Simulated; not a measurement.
# GeHO (doublet): PBE, r2SCAN, PBE0, B3LYP, wB97M-V, B2PLYP, RPA-PBE over vertical spin and charge gaps, cc-pVTZ, part 2 of 3

Gaussian basis; cc-pVTZ, all electrons in the functionals, frozen cores in the correlation of double hybrids and RPA. Earlier steps stand in the parts before.

### 12 PBE0, charge 1, singlet

in.yaml reads:

```yaml
crystal:
  periodic: [false, false, false]
  atoms:
    - {symbol: Ge, position_ang: [0.000000, 0.013397, 0.343250]}
    - {symbol: O, position_ang: [0.000000, -0.107250, -1.438746]}
    - {symbol: H, position_ang: [0.000000, 0.736912, -1.899543]}
basis:
  gaussian: {orbitals: cc-pVTZ}
total_charge: 1
hamiltonian: {xc: {name: PBE0}}
output: {forces: true, orbitals: {seedname: orbitals}}
```

Command:

```
> dft run in.yaml --threads 1 --pin off --events-out ev --progress --plain --max-ram 4096MiB --backend cpu
```

Standard output (excerpt; [...] marks lines left out):

```text
Functional definition: PBE0
  name "PBE0"
  cite "Adamo & Barone, J. Chem. Phys. 110, 6158 (1999) doi:10.1063/1.478522"
  cite "Perdew, Burke & Ernzerhof, Phys. Rev. Lett. 77, 3865 (1996) doi:10.1103/PhysRevLett.77.3865"
  parent pbe
[...]
641 factors; their error is unknown
[...]
mean field -58566.29632673 eV, -2152.2716923457 hartree, gradient 4.2e-5 eV, S^2 0.000000; 0 other end points of the search recorded, 0 dependent functions left out
[...]
reference -58566.29634858 eV, -2152.2716931490 hartree; 20, 20 occupied and 67, 67 virtual orbitals, 641 factors
Total energy: -58566.29634858 eV, -2152.2716931490 hartree
Atom 0 at     0.000000     0.013397     0.343250 Å, force     0.000000    -0.392756    -2.154881 eV/Å
Atom 1 at     0.000000    -0.107250    -1.438746 Å, force    -0.000000     0.169374     2.797938 eV/Å
Atom 2 at     0.000000     0.736912    -1.899543 Å, force     0.000000     0.223382    -0.643058 eV/Å
Dipole moment:     0.000000     0.321791     0.238488 e Å
```

Run time: 1.2 s. Hardware: 1 thread of AMD EPYC 7R13, shared host.

From charge 0, doublet: +165.3 kcal/mol.

### 13 PBE0, charge 1, triplet

in.yaml: that of step 12 with these lines changed.

```diff
@@ -9,3 +9,4 @@
 total_charge: 1
+magnetization: {spin_polarized: true, initial_magnetization: 2}
 hamiltonian: {xc: {name: PBE0}}
-output: {forces: true, orbitals: {seedname: orbitals}}
+output: {orbitals: {seedname: orbitals}}
```

Same command.

Standard output (excerpt; [...] marks lines left out):

```text
Functional definition: PBE0
  name "PBE0"
  cite "Adamo & Barone, J. Chem. Phys. 110, 6158 (1999) doi:10.1063/1.478522"
  cite "Perdew, Burke & Ernzerhof, Phys. Rev. Lett. 77, 3865 (1996) doi:10.1103/PhysRevLett.77.3865"
  parent pbe
[...]
641 factors; their error is unknown
[...]
mean field -58562.39137233 eV, -2152.1281879184 hartree, gradient 7.5e-6 eV, S^2 2.008963; 2 other end points of the search recorded, 0 dependent functions left out
reference -58562.39139734 eV, -2152.1281888378 hartree; 21, 19 occupied and 66, 68 virtual orbitals, 641 factors
Total energy: -58562.39139734 eV, -2152.1281888378 hartree
```

Run time: 3.3 s. Hardware: 1 thread of AMD EPYC 7R13, shared host.

From the report: ⟨S²⟩ of the determinant 2.009 (pure triplet: 2.00).

From charge 0, doublet: +255.4 kcal/mol.

### 14 B3LYP, charge 0, doublet

in.yaml: that of step 13 with these lines changed.

```diff
@@ -8,5 +8,3 @@
   gaussian: {orbitals: cc-pVTZ}
-total_charge: 1
-magnetization: {spin_polarized: true, initial_magnetization: 2}
-hamiltonian: {xc: {name: PBE0}}
-output: {orbitals: {seedname: orbitals}}
+magnetization: {spin_polarized: true, initial_magnetization: 1}
+hamiltonian: {xc: {name: B3LYP}}
```

Same command.

Standard output (excerpt; [...] marks lines left out):

```text
Functional definition: B3LYP
  name "B3LYP"
  cite "Stephens, Devlin, Chabalowski & Frisch, J. Phys. Chem. 98, 11623 (1994) doi:10.1021/j100096a001"
  cite "Becke, Phys. Rev. A 38, 3098 (1988) doi:10.1103/PhysRevA.38.3098"
  cite "Lee, Yang & Parr, Phys. Rev. B 37, 785 (1988) doi:10.1103/PhysRevB.37.785"
  cite "Vosko, Wilk & Nusair, Can. J. Phys. 58, 1200 (1980) doi:10.1139/p80-159"
[...]
641 factors; their error is unknown
[...]
mean field -58584.17668298 eV, -2152.9287833185 hartree, gradient 5.4e-6 eV, S^2 0.752948; 1 other end points of the search recorded, 0 dependent functions left out
reference -58584.17685774 eV, -2152.9287897407 hartree; 21, 20 occupied and 66, 67 virtual orbitals, 641 factors
Total energy: -58584.17685774 eV, -2152.9287897407 hartree
```

It took 2.5 s on 1 thread of AMD EPYC 7R13, shared host.

From the report: ⟨S²⟩ of the determinant 0.753 (pure doublet: 0.75).

### 15 B3LYP, charge 0, quartet

in.yaml: that of step 14 with these lines changed.

```diff
@@ -8,3 +8,3 @@
   gaussian: {orbitals: cc-pVTZ}
-magnetization: {spin_polarized: true, initial_magnetization: 1}
+magnetization: {spin_polarized: true, initial_magnetization: 3}
 hamiltonian: {xc: {name: B3LYP}}
```

The command is unchanged.

Standard output (excerpt; [...] marks lines left out):

```text
Functional definition: B3LYP
  name "B3LYP"
  cite "Stephens, Devlin, Chabalowski & Frisch, J. Phys. Chem. 98, 11623 (1994) doi:10.1021/j100096a001"
  cite "Becke, Phys. Rev. A 38, 3098 (1988) doi:10.1103/PhysRevA.38.3098"
  cite "Lee, Yang & Parr, Phys. Rev. B 37, 785 (1988) doi:10.1103/PhysRevB.37.785"
  cite "Vosko, Wilk & Nusair, Can. J. Phys. 58, 1200 (1980) doi:10.1139/p80-159"
[...]
641 factors; their error is unknown
[...]
mean field -58580.19728609 eV, -2152.7825431801 hartree, gradient 2.7e-5 eV, S^2 3.754582; 1 other end points of the search recorded, 0 dependent functions left out
reference -58580.19745718 eV, -2152.7825494675 hartree; 22, 19 occupied and 65, 68 virtual orbitals, 641 factors
Total energy: -58580.19745718 eV, -2152.7825494675 hartree
```

Run time: 2.1 s. Hardware: 1 thread of AMD EPYC 7R13, shared host.

From the report: ⟨S²⟩ of the determinant 3.755 (pure quartet: 3.75).

From charge 0, doublet: +91.8 kcal/mol.

### 16 B3LYP, charge 1, singlet

in.yaml: that of step 15 with these lines changed.

```diff
@@ -8,3 +8,3 @@
   gaussian: {orbitals: cc-pVTZ}
-magnetization: {spin_polarized: true, initial_magnetization: 3}
+total_charge: 1
 hamiltonian: {xc: {name: B3LYP}}
```

Same command.

Standard output (excerpt; [...] marks lines left out):

```text
Functional definition: B3LYP
  name "B3LYP"
  cite "Stephens, Devlin, Chabalowski & Frisch, J. Phys. Chem. 98, 11623 (1994) doi:10.1021/j100096a001"
  cite "Becke, Phys. Rev. A 38, 3098 (1988) doi:10.1103/PhysRevA.38.3098"
  cite "Lee, Yang & Parr, Phys. Rev. B 37, 785 (1988) doi:10.1103/PhysRevB.37.785"
  cite "Vosko, Wilk & Nusair, Can. J. Phys. 58, 1200 (1980) doi:10.1139/p80-159"
[...]
641 factors; their error is unknown
[...]
mean field -58577.03118919 eV, -2152.6661912651 hartree, gradient 2.7e-5 eV, S^2 0.000000; 0 other end points of the search recorded, 0 dependent functions left out
reference -58577.03136169 eV, -2152.6661976043 hartree; 20, 20 occupied and 67, 67 virtual orbitals, 641 factors
Total energy: -58577.03136169 eV, -2152.6661976043 hartree
```

Run time: 1 s. Hardware: 1 thread of AMD EPYC 7R13, shared host.

From charge 0, doublet: +164.8 kcal/mol.

### 17 B3LYP, charge 1, triplet

in.yaml: that of step 16 with these lines changed.

```diff
@@ -9,2 +9,3 @@
 total_charge: 1
+magnetization: {spin_polarized: true, initial_magnetization: 2}
 hamiltonian: {xc: {name: B3LYP}}
```

Launched as before.

Standard output (excerpt; [...] marks lines left out):

```text
Functional definition: B3LYP
  name "B3LYP"
  cite "Stephens, Devlin, Chabalowski & Frisch, J. Phys. Chem. 98, 11623 (1994) doi:10.1021/j100096a001"
  cite "Becke, Phys. Rev. A 38, 3098 (1988) doi:10.1103/PhysRevA.38.3098"
  cite "Lee, Yang & Parr, Phys. Rev. B 37, 785 (1988) doi:10.1103/PhysRevB.37.785"
  cite "Vosko, Wilk & Nusair, Can. J. Phys. 58, 1200 (1980) doi:10.1139/p80-159"
[...]
641 factors; their error is unknown
[...]
mean field -58572.95401200 eV, -2152.5163577669 hartree, gradient 1.5e-5 eV, S^2 2.006638; 2 other end points of the search recorded, 0 dependent functions left out
reference -58572.95418954 eV, -2152.5163642915 hartree; 21, 19 occupied and 66, 68 virtual orbitals, 641 factors
Total energy: -58572.95418954 eV, -2152.5163642915 hartree
```

Wall time 3.5 s (1 thread of AMD EPYC 7R13, shared host).

From the report: ⟨S²⟩ of the determinant 2.007 (pure triplet: 2.00).

From charge 0, doublet: +258.8 kcal/mol.

### 18 wB97M-V, charge 0, doublet

in.yaml: that of step 17 with these lines changed.

```diff
@@ -8,4 +8,4 @@
   gaussian: {orbitals: cc-pVTZ}
-total_charge: 1
-magnetization: {spin_polarized: true, initial_magnetization: 2}
-hamiltonian: {xc: {name: B3LYP}}
+magnetization: {spin_polarized: true, initial_magnetization: 1}
+hamiltonian: {xc: {name: wB97M-V}}
+output: {orbitals: {seedname: orbitals}}
```

Same command.

Standard output (excerpt; [...] marks lines left out):

```text
Functional definition: wB97M-V
  name "wB97M-V"
  cite "Mardirossian & Head-Gordon, J. Chem. Phys. 144, 214110 (2016) doi:10.1063/1.4952647"
  cite "Becke, J. Chem. Phys. 107, 8554 (1997) doi:10.1063/1.475007"
  cite "Vydrov & Van Voorhis, J. Chem. Phys. 133, 244103 (2010) doi:10.1063/1.3521275"
  # Of w^i u^j: cxij and so on, Table III.
[...]
  gx(w, u) = 1 - cx + cx01*u + cx10*w
[...]
      + integral(e_c_pw_mod_opposite_spin*gos(b97_w_opposite, b97_u_opposite)) + vv10(b, c)
634 factors; their error is unknown
119 factors; integrals over basis functions are off by at most 9.6e-5 eV
[...]
mean field -58579.15905215 eV, -2152.7443887863 hartree, gradient 1.7e-5 eV, S^2 0.752905; 1 other end points of the search recorded, 0 dependent functions left out
reference -58579.15908384 eV, -2152.7443899511 hartree; 21, 20 occupied and 66, 67 virtual orbitals, 634 factors
Total energy: -58579.15908384 eV, -2152.7443899511 hartree
```

Wall time 15 s (1 thread of AMD EPYC 7R13, shared host); peak memory 0.34 GiB.

From the report: ⟨S²⟩ of the determinant 0.753 (pure doublet: 0.75).

### 19 wB97M-V, charge 0, quartet

in.yaml: that of step 18 with these lines changed.

```diff
@@ -8,4 +8,4 @@
   gaussian: {orbitals: cc-pVTZ}
-magnetization: {spin_polarized: true, initial_magnetization: 1}
+magnetization: {spin_polarized: true, initial_magnetization: 3}
 hamiltonian: {xc: {name: wB97M-V}}
-output: {orbitals: {seedname: orbitals}}
+output: {forces: true, orbitals: {seedname: orbitals}}
```

Same command.

Standard output:

```text
Functional definition: wB97M-V
  name "wB97M-V"
  cite "Mardirossian & Head-Gordon, J. Chem. Phys. 144, 214110 (2016) doi:10.1063/1.4952647"
  cite "Becke, J. Chem. Phys. 107, 8554 (1997) doi:10.1063/1.475007"
  cite "Vydrov & Van Voorhis, J. Chem. Phys. 133, 244103 (2010) doi:10.1063/1.3521275"
  # Of w^i u^j: cxij and so on, Table III.
  parameter omega = 0.3/bohr
  parameter cx = 0.15
  parameter cx01 = 1.007
  parameter cx10 = 0.259
  parameter css00 = 0.443
  parameter css04 = -1.437
  parameter css10 = -4.535
  parameter css20 = -3.390
  parameter css43 = 4.278
  parameter cos00 = 1.000
  parameter cos10 = 1.358
  parameter cos20 = 2.924
  parameter cos21 = -8.812
  parameter cos60 = -1.390
  parameter cos61 = 9.142
  parameter b = 6.0
  parameter c = 0.01
  gx(w, u) = 1 - cx + cx01*u + cx10*w
  gss(w, u) = css00 + css04*u^4 + css10*w + css20*w^2 + css43*w^4*u^3
  gos(w, u) = cos00 + cos10*w + (cos20 + cos21*u)*w^2 + (cos60 + cos61*u)*w^6
  exchange = spin_sum(e_x_unif_sr(omega)*gx(b97_w, b97_u_x)) + cx*exact_x_sr(omega) + exact_x_lr(omega)
  correlation = spin_sum(e_c_pw_mod_same_spin*gss(b97_w, b97_u_same))
      + integral(e_c_pw_mod_opposite_spin*gos(b97_w_opposite, b97_u_opposite)) + vv10(b, c)
634 factors; their error is unknown
119 factors; integrals over basis functions are off by at most 9.6e-5 eV
mean field evaluation 1: about -58572.7411 eV, gradient 2.6e1 eV
mean field evaluation 2: about -58571.3413 eV, gradient 3.3e1 eV
mean field evaluation 4: about -58575.0769 eV, gradient 6.6e-1 eV
mean field evaluation 8: about -58575.0933 eV, gradient 1.2e-1 eV
mean field evaluation 16: about -58575.2154 eV, gradient 5.9e-4 eV
mean field -58575.21544853 eV, -2152.5994640263 hartree, gradient 4.5e-5 eV, S^2 3.755798; 1 other end points of the search recorded, 0 dependent functions left out
the calculation of the forces begins
reference -58575.21547896 eV, -2152.5994651448 hartree; 22, 19 occupied and 65, 68 virtual orbitals, 634 factors
Total energy: -58575.21547896 eV, -2152.5994651448 hartree
Atom 0 at     0.000000     0.013397     0.343250 Å, force     0.000000     0.291005     1.070486 eV/Å
Atom 1 at     0.000000    -0.107250    -1.438746 Å, force     0.000000    -0.604115    -1.360901 eV/Å
Atom 2 at     0.000000     0.736912    -1.899543 Å, force    -0.000000     0.313110     0.290415 eV/Å
Dipole moment:     0.000000     0.237305    -0.092968 e Å
```

It took 8.5 s on 1 thread of AMD EPYC 7R13, shared host; peak memory 0.26 GiB.

From the report: ⟨S²⟩ of the determinant 3.756 (pure quartet: 3.75).

From charge 0, doublet: +90.9 kcal/mol.

### 20 wB97M-V, charge 1, singlet

in.yaml: that of step 19 with these lines changed.

```diff
@@ -8,3 +8,3 @@
   gaussian: {orbitals: cc-pVTZ}
-magnetization: {spin_polarized: true, initial_magnetization: 3}
+total_charge: 1
 hamiltonian: {xc: {name: wB97M-V}}
```

The command is unchanged.

Standard output (excerpt; [...] marks lines left out):

```text
Functional definition: wB97M-V
  name "wB97M-V"
  cite "Mardirossian & Head-Gordon, J. Chem. Phys. 144, 214110 (2016) doi:10.1063/1.4952647"
  cite "Becke, J. Chem. Phys. 107, 8554 (1997) doi:10.1063/1.475007"
  cite "Vydrov & Van Voorhis, J. Chem. Phys. 133, 244103 (2010) doi:10.1063/1.3521275"
  # Of w^i u^j: cxij and so on, Table III.
[...]
  gx(w, u) = 1 - cx + cx01*u + cx10*w
[...]
reference -58572.12851134 eV, -2152.4860211770 hartree; 20, 20 occupied and 67, 67 virtual orbitals, 634 factors
Total energy: -58572.12851134 eV, -2152.4860211770 hartree
Atom 0 at     0.000000     0.013397     0.343250 Å, force     0.000000    -0.405011    -2.230066 eV/Å
Atom 1 at     0.000000    -0.107250    -1.438746 Å, force     0.000000     0.130907     2.915928 eV/Å
Atom 2 at     0.000000     0.736912    -1.899543 Å, force    -0.000000     0.274104    -0.685861 eV/Å
Dipole moment:     0.000000     0.322832     0.254470 e Å
```

It took 3.4 s on 1 thread of AMD EPYC 7R13, shared host.

From charge 0, doublet: +162.1 kcal/mol.

### 21 wB97M-V, charge 1, triplet

in.yaml: that of step 20 with these lines changed.

```diff
@@ -9,3 +9,4 @@
 total_charge: 1
+magnetization: {spin_polarized: true, initial_magnetization: 2}
 hamiltonian: {xc: {name: wB97M-V}}
-output: {forces: true, orbitals: {seedname: orbitals}}
+output: {orbitals: {seedname: orbitals}}
```

The command is unchanged.

Standard output (excerpt; [...] marks lines left out):

```text
Functional definition: wB97M-V
  name "wB97M-V"
  cite "Mardirossian & Head-Gordon, J. Chem. Phys. 144, 214110 (2016) doi:10.1063/1.4952647"
  cite "Becke, J. Chem. Phys. 107, 8554 (1997) doi:10.1063/1.475007"
  cite "Vydrov & Van Voorhis, J. Chem. Phys. 133, 244103 (2010) doi:10.1063/1.3521275"
  # Of w^i u^j: cxij and so on, Table III.
[...]
  gx(w, u) = 1 - cx + cx01*u + cx10*w
[...]
      + integral(e_c_pw_mod_opposite_spin*gos(b97_w_opposite, b97_u_opposite)) + vv10(b, c)
634 factors; their error is unknown
119 factors; integrals over basis functions are off by at most 9.6e-5 eV
[...]
mean field -58567.98480941 eV, -2152.3337429399 hartree, gradient 1.2e-5 eV, S^2 2.009843; 2 other end points of the search recorded, 0 dependent functions left out
reference -58567.98484288 eV, -2152.3337441697 hartree; 21, 19 occupied and 66, 68 virtual orbitals, 634 factors
Total energy: -58567.98484288 eV, -2152.3337441697 hartree
```

Run time: 17 s. Hardware: 1 thread of AMD EPYC 7R13, shared host; peak memory 0.33 GiB.

From the report: ⟨S²⟩ of the determinant 2.010 (pure triplet: 2.00).

From charge 0, doublet: +257.7 kcal/mol.

(Continued in part 3 of 3.)
